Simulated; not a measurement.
# The series with 36 electrons, At⁴⁹⁺ to Og⁸²⁺

What does a rising nuclear charge do to the levels of a fixed set of electrons? The series is run ion by ion, all in [Kr].

Method: non-relativistic Kohn-Sham, PBE, spin-polarised, spherical densities, point nucleus. Code: a radial shooting solver on a logarithmic mesh, Libxc functionals.

**1. The system**

* electrons: 36
* ions: At⁴⁹⁺, Ra⁵²⁺, Pa⁵⁵⁺, Pu⁵⁸⁺, Bk⁶¹⁺, Fm⁶⁴⁺, Lr⁶⁷⁺, Sg⁷⁰⁺, Mt⁷³⁺, Cn⁷⁶⁺, Mc⁷⁹⁺, Og⁸²⁺
* configuration: [Kr]

Outer shells as boxes (Hund's rule):

[Kr]
```
[Ar] core
3d [↑↓][↑↓][↑↓][↑↓][↑↓]
4s [↑↓]
4p [↑↓][↑↓][↑↓]
```

In the logs a row gives level, spin channel, occupation and eigenvalue; Etot, Ekin, Encl (electron-nucleus), Eh (Hartree) and Exc are energies, all in hartree; err is the last residual, it the number of iterations.

**2. At⁴⁹⁺**

Settings of this run:

```text
Z 85
configuration [Kr] 5s0 4d0
relativity non-relativistic
functional pbe,pbe
spin polarised
nucleus point
```

Log:

```text
1s      1   1.0000       -3222.28544372
2s      1   1.0000        -624.64255426
2p      1   3.0000        -605.93575094
3s      1   1.0000        -217.39010683
3p      1   3.0000        -208.72006366
3d      1   5.0000        -192.87348791
4s      1   1.0000        -105.57984128
4p      1   3.0000        -101.67779543
5s      1   0.0000         -62.30829728
4d      1   0.0000         -94.81156413
1s      2   1.0000       -3222.28544372
2s      2   1.0000        -624.64255426
2p      2   3.0000        -605.93575094
3s      2   1.0000        -217.39010683
3p      2   3.0000        -208.72006366
3d      2   5.0000        -192.87348791
4s      2   1.0000        -105.57984128
4p      2   3.0000        -101.67779543
5s      2   0.0000         -62.30829728
4d      2   0.0000         -94.81156413
Etot -19552.334067203876
Ekin 19550.30005457117
Encl -42692.94791906037
Eh 3872.372948022832
Exc -282.05915073750975
err 5.836412852971176e-10
it 14
```

Highest occupied level: 4p at -2766.8 eV.

From the orbitals of this run (lengths in bohr):

| level | occupation | energy (eV) | <r> | outermost maximum (interpolated) | 90 % within | nodes |
| --- | --- | --- | --- | --- | --- | --- |
| 2p | 6 | -16488.4 | 0.06302 | 0.0496 | 0.102 | 0 |
| 3s | 2 | -5915.5 | 0.1841 | 0.173 | 0.267 | 2 |
| 3p | 6 | -5679.6 | 0.1747 | 0.162 | 0.259 | 1 |
| 3d | 10 | -5248.4 | 0.1516 | 0.126 | 0.233 | 0 |
| 4s | 2 | -2873.0 | 0.3591 | 0.356 | 0.505 | 3 |
| 4p | 6 | -2766.8 | 0.3543 | 0.351 | 0.503 | 2 |
| 4d | 0 | -2580.0 | 0.3403 | 0.333 | 0.493 | 1 |
| 5s | 0 | -1695.5 | 0.5984 | 0.621 | 0.826 | 4 |

The radial density on a logarithmic grid:

| r (bohr) | 4πr²ρ (e/bohr) |
| --- | --- |
| 0.000668 | 2.217 |
| 0.000958 | 4.335 |
| 0.00137 | 8.300 |
| 0.00197 | 15.41 |
| 0.00282 | 27.40 |
| 0.00401 | 45.29 |
| 0.00575 | 69.44 |
| 0.00824 | 94.28 |
| 0.0118 | 109.2 |
| 0.0169 | 107.1 |
| 0.0243 | 102.4 |
| 0.0348 | 123.1 |
| 0.0498 | 152.1 |
| 0.0714 | 135.5 |
| 0.102 | 122.2 |
| 0.147 | 137.4 |
| 0.209 | 75.41 |
| 0.299 | 38.76 |
| 0.429 | 24.18 |
| 0.614 | 2.415 |
| 0.881 | 0.01920 |

**3. Ra⁵²⁺**

Changes since step 2:

```diff
@@ -1,2 +1,2 @@
-Z 85
+Z 88
 configuration [Kr] 5s0 4d0
```

Log:

```text
1s      1   1.0000       -3466.36838487
2s      1   1.0000        -678.44781336
2p      1   3.0000        -658.96709564
3s      1   1.0000        -238.89684613
3p      1   3.0000        -229.82402713
3d      1   5.0000        -213.25670111
4s      1   1.0000        -116.93506908
4p      1   3.0000        -112.82369390
5s      1   0.0000         -69.30190437
4d      1   0.0000        -105.59438821
1s      2   1.0000       -3466.36838487
2s      2   1.0000        -678.44781336
2p      2   3.0000        -658.96709564
3s      2   1.0000        -238.89684613
3p      2   3.0000        -229.82402713
3d      2   5.0000        -213.25670111
4s      2   1.0000        -116.93506908
4p      2   3.0000        -112.82369390
5s      2   0.0000         -69.30190437
4d      2   0.0000        -105.59438821
Etot -21088.403040052388
Ekin 21086.359503467807
Encl -45916.2776347803
Eh 4034.934354636027
Exc -293.41926337591804
err 1.3858865740519479e-08
it 13
```

4p is the highest filled level (-3070.1 eV).

**4. Pa⁵⁵⁺**

Changes since step 3:

```diff
@@ -1,2 +1,2 @@
-Z 88
+Z 91
 configuration [Kr] 5s0 4d0
```

Log:

```text
1s      1   1.0000       -3719.45299491
2s      1   1.0000        -734.50663437
2p      1   3.0000        -714.25134627
3s      1   1.0000        -261.40588854
3p      1   3.0000        -251.92999534
3d      1   5.0000        -234.64217817
4s      1   1.0000        -128.85429804
4p      1   3.0000        -124.53355832
5s      1   0.0000         -76.65684774
4d      1   0.0000        -116.94174474
1s      2   1.0000       -3719.45299491
2s      2   1.0000        -734.50663437
2p      2   3.0000        -714.25134627
3s      2   1.0000        -261.40588854
3p      2   3.0000        -251.92999534
3d      2   5.0000        -234.64217817
4s      2   1.0000        -128.85429804
4p      2   3.0000        -124.53355832
5s      2   0.0000         -76.65684774
4d      2   0.0000        -116.94174474
Etot -22682.988675355446
Ekin 22680.936291141552
Encl -49256.58035298551
Eh 4197.432774588744
Exc -304.77738810022674
err 1.1292501978084211e-08
it 13
```

4p is the highest filled level (-3388.7 eV).

**5. Pu⁵⁸⁺**

Changes since step 4:

```diff
@@ -1,2 +1,2 @@
-Z 91
+Z 94
 configuration [Kr] 5s0 4d0
```

Log:

```text
1s      1   1.0000       -3981.53907612
2s      1   1.0000        -792.81861264
2p      1   3.0000        -771.78816606
3s      1   1.0000        -284.91695204
3p      1   3.0000        -275.03772005
3d      1   5.0000        -257.02964828
4s      1   1.0000        -141.33734697
4p      1   3.0000        -136.80720939
5s      1   0.0000         -84.37296617
4d      1   0.0000        -128.85338767
1s      2   1.0000       -3981.53907612
2s      2   1.0000        -792.81861264
2p      2   3.0000        -771.78816606
3s      2   1.0000        -284.91695204
3p      2   3.0000        -275.03772005
3d      2   5.0000        -257.02964828
4s      2   1.0000        -141.33734697
4p      2   3.0000        -136.80720939
5s      2   0.0000         -84.37296617
4d      2   0.0000        -128.85338767
Etot -24336.089074372794
Ekin 24334.028448969904
Encl -52713.85957325062
Eh 4359.87581279644
Exc -316.133762888517
err 9.254754275622005e-09
it 13
```

4p is the highest filled level (-3722.7 eV).

**6. Bk⁶¹⁺**

Changes since step 5:

```diff
@@ -1,2 +1,2 @@
-Z 94
+Z 97
 configuration [Kr] 5s0 4d0
```

Log:

```text
1s      1   1.0000       -4252.62646130
2s      1   1.0000        -853.38340298
2p      1   3.0000        -831.57726870
3s      1   1.0000        -309.42979912
3p      1   3.0000        -299.14699259
3d      1   5.0000        -280.41888248
4s      1   1.0000        -154.38406292
4p      1   3.0000        -149.64449606
5s      1   0.0000         -92.45012352
4d      1   0.0000        -141.32910941
1s      2   1.0000       -4252.62646130
2s      2   1.0000        -853.38340298
2p      2   3.0000        -831.57726870
3s      2   1.0000        -309.42979912
3p      2   3.0000        -299.14699259
3d      2   5.0000        -280.41888248
4s      2   1.0000        -154.38406292
4p      2   3.0000        -149.64449606
5s      2   0.0000         -92.45012352
4d      2   0.0000        -141.32910941
Etot -26047.702617944084
Ekin 26045.634297566405
Encl -56288.11821565632
Eh 4522.269889094859
Exc -327.48858894902594
err 7.626823075152935e-09
it 13
```

Highest occupied level: 4p at -4072.0 eV.

**7. Fm⁶⁴⁺**

Changes since step 6:

```diff
@@ -1,2 +1,2 @@
-Z 97
+Z 100
 configuration [Kr] 5s0 4d0
```

Log:

```text
1s      1   1.0000       -4532.71500805
2s      1   1.0000        -916.20070905
2p      1   3.0000        -893.61840915
3s      1   1.0000        -334.94422826
3p      1   3.0000        -324.25763618
3d      1   5.0000        -304.80968578
4s      1   1.0000        -167.99431580
4p      1   3.0000        -163.04529018
5s      1   0.0000        -100.88820408
4d      1   0.0000        -154.36873359
1s      2   1.0000       -4532.71500805
2s      2   1.0000        -916.20070905
2p      2   3.0000        -893.61840915
3s      2   1.0000        -334.94422826
3p      2   3.0000        -324.25763618
3d      2   5.0000        -304.80968578
4s      2   1.0000        -167.99431580
4p      2   3.0000        -163.04529018
5s      2   0.0000        -100.88820408
4d      2   0.0000        -154.36873359
Etot -27817.827916573115
Ekin 27815.75239511777
Encl -59979.358735979666
Eh 4684.6204618922875
Exc -338.84203760350636
err 1.3513762064477388e-10
it 15
```

4p is the highest filled level (-4436.7 eV).

**8. Lr⁶⁷⁺**

Changes since step 7:

```diff
@@ -1,2 +1,2 @@
-Z 100
+Z 103
 configuration [Kr] 5s0 4d0
```

Log:

```text
1s      1   1.0000       -4821.80459423
2s      1   1.0000        -981.27027494
2p      1   3.0000        -957.91137639
3s      1   1.0000        -361.46006733
3p      1   3.0000        -350.36950008
3d      1   5.0000        -330.20189106
4s      1   1.0000        -182.16799428
4p      1   3.0000        -177.00948224
5s      1   0.0000        -109.68710879
4d      1   0.0000        -167.97210937
1s      2   1.0000       -4821.80459423
2s      2   1.0000        -981.27027494
2p      2   3.0000        -957.91137639
3s      2   1.0000        -361.46006733
3p      2   3.0000        -350.36950008
3d      2   5.0000        -330.20189106
4s      2   1.0000        -182.16799428
4p      2   3.0000        -177.00948224
5s      2   0.0000        -109.68710879
4d      2   0.0000        -167.97210937
Etot -29646.463770893737
Ekin 29644.381496079557
Encl -63787.58321393386
Eh 4846.932202626701
Exc -350.19425566613404
err 1.191152779880906e-10
it 15
```

4p is the highest filled level (-4816.7 eV).

**9. Sg⁷⁰⁺**

Changes since step 8:

```diff
@@ -1,2 +1,2 @@
-Z 103
+Z 106
 configuration [Kr] 5s0 4d0
```

Log:

```text
1s      1   1.0000       -5119.89511449
2s      1   1.0000       -1048.59187850
2p      1   3.0000       -1024.45598773
3s      1   1.0000        -388.97716844
3p      1   3.0000        -377.48245494
3d      1   5.0000        -356.59535424
4s      1   1.0000        -196.90500248
4p      1   3.0000        -191.53697813
5s      1   0.0000        -118.84675237
4d      1   0.0000        -182.13910690
1s      2   1.0000       -5119.89511449
2s      2   1.0000       -1048.59187850
2p      2   3.0000       -1024.45598773
3s      2   1.0000        -388.97716844
3p      2   3.0000        -377.48245494
3d      2   5.0000        -356.59535424
4s      2   1.0000        -196.90500248
4p      2   3.0000        -191.53697813
5s      2   0.0000        -118.84675237
4d      2   0.0000        -182.13910690
Etot -31533.609140073586
Ekin 31531.52051942285
Encl -67712.79342337121
Eh 5009.209133581757
Exc -361.54536970697393
err 1.0535246474827331e-10
it 15
```

4p is the highest filled level (-5212.0 eV).

**10. Mt⁷³⁺**

Changes since step 9:

```diff
@@ -1,2 +1,2 @@
-Z 106
+Z 109
 configuration [Kr] 5s0 4d0
```

Log:

```text
1s      1   1.0000       -5426.98647742
2s      1   1.0000       -1118.16532588
2p      1   3.0000       -1093.25208414
3s      1   1.0000        -417.49540375
3p      1   3.0000        -405.59638913
3d      1   5.0000        -383.98995044
4s      1   1.0000        -212.20525740
4p      1   3.0000        -206.62769649
5s      1   0.0000        -128.36706097
4d      1   0.0000        -196.86961381
1s      2   1.0000       -5426.98647742
2s      2   1.0000       -1118.16532588
2p      2   3.0000       -1093.25208414
3s      2   1.0000        -417.49540375
3p      2   3.0000        -405.59638913
3d      2   5.0000        -383.98995044
4s      2   1.0000        -212.20525740
4p      2   3.0000        -206.62769649
5s      2   0.0000        -128.36706097
4d      2   0.0000        -196.86961381
Etot -33479.263116342096
Ekin 33477.16852175325
Encl -71754.99088599962
Eh 5171.454737342296
Exc -372.895489438019
err 9.368815156956665e-11
it 15
```

Highest occupied level: 4p at -5622.6 eV.

**11. Cn⁷⁶⁺**

Changes since step 10:

```diff
@@ -1,2 +1,2 @@
-Z 109
+Z 112
 configuration [Kr] 5s0 4d0
```

Log:

```text
1s      1   1.0000       -5743.07860333
2s      1   1.0000       -1189.99044717
2p      1   3.0000       -1164.29952657
3s      1   1.0000        -447.01466219
3p      1   3.0000        -434.71120576
3d      1   5.0000        -412.38557084
4s      1   1.0000        -228.06868677
4p      1   3.0000        -222.28156661
5s      1   0.0000        -138.24797031
4d      1   0.0000        -212.16353234
1s      2   1.0000       -5743.07860333
2s      2   1.0000       -1189.99044717
2p      2   3.0000       -1164.29952657
3s      2   1.0000        -447.01466219
3p      2   3.0000        -434.71120576
3d      2   5.0000        -412.38557084
4s      2   1.0000        -228.06868677
4p      2   3.0000        -222.28156661
5s      2   0.0000        -138.24797031
4d      2   0.0000        -212.16353234
Etot -35483.42490429993
Ekin 35481.32467645119
Encl -75914.17691518793
Eh 5333.67204488396
Exc -384.2447104471586
err 2.1030036144187238e-08
it 14
```

Highest occupied level: 4p at -6048.6 eV.

**12. Mc⁷⁹⁺**

Changes since step 11:

```diff
@@ -1,2 +1,2 @@
-Z 112
+Z 115
 configuration [Kr] 5s0 4d0
```

Log:

```text
1s      1   1.0000       -6068.17142231
2s      1   1.0000       -1264.06709281
2p      1   3.0000       -1237.59819286
3s      1   1.0000        -477.53484680
3p      1   3.0000        -464.82682038
3d      1   5.0000        -441.78212018
4s      1   1.0000        -244.49522742
4p      1   3.0000        -238.49852680
5s      1   0.0000        -148.48942419
4d      1   0.0000        -228.02077704
1s      2   1.0000       -6068.17142231
2s      2   1.0000       -1264.06709281
2p      2   3.0000       -1237.59819286
3s      2   1.0000        -477.53484680
3p      2   3.0000        -464.82682038
3d      2   5.0000        -441.78212018
4s      2   1.0000        -244.49522742
4p      2   3.0000        -238.49852680
5s      2   0.0000        -148.48942419
4d      2   0.0000        -228.02077704
Etot -37546.09380398644
Ekin 37543.98825472653
Encl -80190.35264889174
Eh 5495.863706577242
Exc -395.59311639847283
err 1.937682735896897e-08
it 14
```

4p is the highest filled level (-6489.9 eV).

**13. Og⁸²⁺**

Changes since step 12:

```diff
@@ -1,2 +1,2 @@
-Z 115
+Z 118
 configuration [Kr] 5s0 4d0
```

Log:

```text
1s      1   1.0000       -6402.26487291
2s      1   1.0000       -1340.39513056
2p      1   3.0000       -1313.14797525
3s      1   1.0000        -509.05587253
3p      1   3.0000        -495.94315900
3d      1   5.0000        -472.17951469
4s      1   1.0000        -261.48482384
4p      1   3.0000        -255.27852287
5s      1   0.0000        -159.09137324
4d      1   0.0000        -244.44127285
1s      2   1.0000       -6402.26487291
2s      2   1.0000       -1340.39513056
2p      2   3.0000       -1313.14797525
3s      2   1.0000        -509.05587253
3p      2   3.0000        -495.94315900
3d      2   5.0000        -472.17951469
4s      2   1.0000        -261.48482384
4p      2   3.0000        -255.27852287
5s      2   0.0000        -159.09137324
4d      2   0.0000        -244.44127285
Etot -39667.26919693128
Ekin 39665.158613420106
Encl -84583.51908016478
Eh 5658.032050672948
Exc -406.94078085955215
err 1.789309372942973e-08
it 14
```

4p is the highest filled level (-6946.5 eV).

**14. Summary of results**

| ion | E (hartree) | ε(3d) (eV) | ε(4s) (eV) | ε(4p) (eV) | ε(4d, empty) (eV) | ε(5s, empty) (eV) | <r>(4p) (bohr) |
| --- | --- | --- | --- | --- | --- | --- | --- |
| At⁴⁹⁺ | -19552.3341 | -5248.4 | -2873.0 | -2766.8 | -2580.0 | -1695.5 | 0.3543 |
| Ra⁵²⁺ | -21088.4030 | -5803.0 | -3182.0 | -3070.1 | -2873.4 | -1885.8 | 0.3385 |
| Pa⁵⁵⁺ | -22682.9887 | -6384.9 | -3506.3 | -3388.7 | -3182.1 | -2085.9 | 0.3240 |
| Pu⁵⁸⁺ | -24336.0891 | -6994.1 | -3846.0 | -3722.7 | -3506.3 | -2295.9 | 0.3107 |
| Bk⁶¹⁺ | -26047.7026 | -7630.6 | -4201.0 | -4072.0 | -3845.8 | -2515.7 | 0.2985 |
| Fm⁶⁴⁺ | -27817.8279 | -8294.3 | -4571.4 | -4436.7 | -4200.6 | -2745.3 | 0.2872 |
| Lr⁶⁷⁺ | -29646.4638 | -8985.3 | -4957.0 | -4816.7 | -4570.8 | -2984.7 | 0.2767 |
| Sg⁷⁰⁺ | -31533.6091 | -9703.5 | -5358.1 | -5212.0 | -4956.3 | -3234.0 | 0.2670 |
| Mt⁷³⁺ | -33479.2631 | -10448.9 | -5774.4 | -5622.6 | -5357.1 | -3493.0 | 0.2580 |
| Cn⁷⁶⁺ | -35483.4249 | -11221.6 | -6206.1 | -6048.6 | -5773.3 | -3761.9 | 0.2495 |
| Mc⁷⁹⁺ | -37546.0938 | -12021.5 | -6653.1 | -6489.9 | -6204.8 | -4040.6 | 0.2416 |
| Og⁸²⁺ | -39667.2692 | -12848.7 | -7115.4 | -6946.5 | -6651.6 | -4329.1 | 0.2342 |

**Reading.** From At⁴⁹⁺ to Og⁸²⁺ the 4p level deepens by a factor 2.51 and shrinks by a factor 1.51. The order of these tabulated levels, which need not hold every outer shell, does not change along the series. The configuration is held, so it need not be the ground state of every ion.

Run times: 12 timed runs behind this took 0.19 to 0.21 s of wall time each (median 0.19 s), on one thread (processor not recorded).
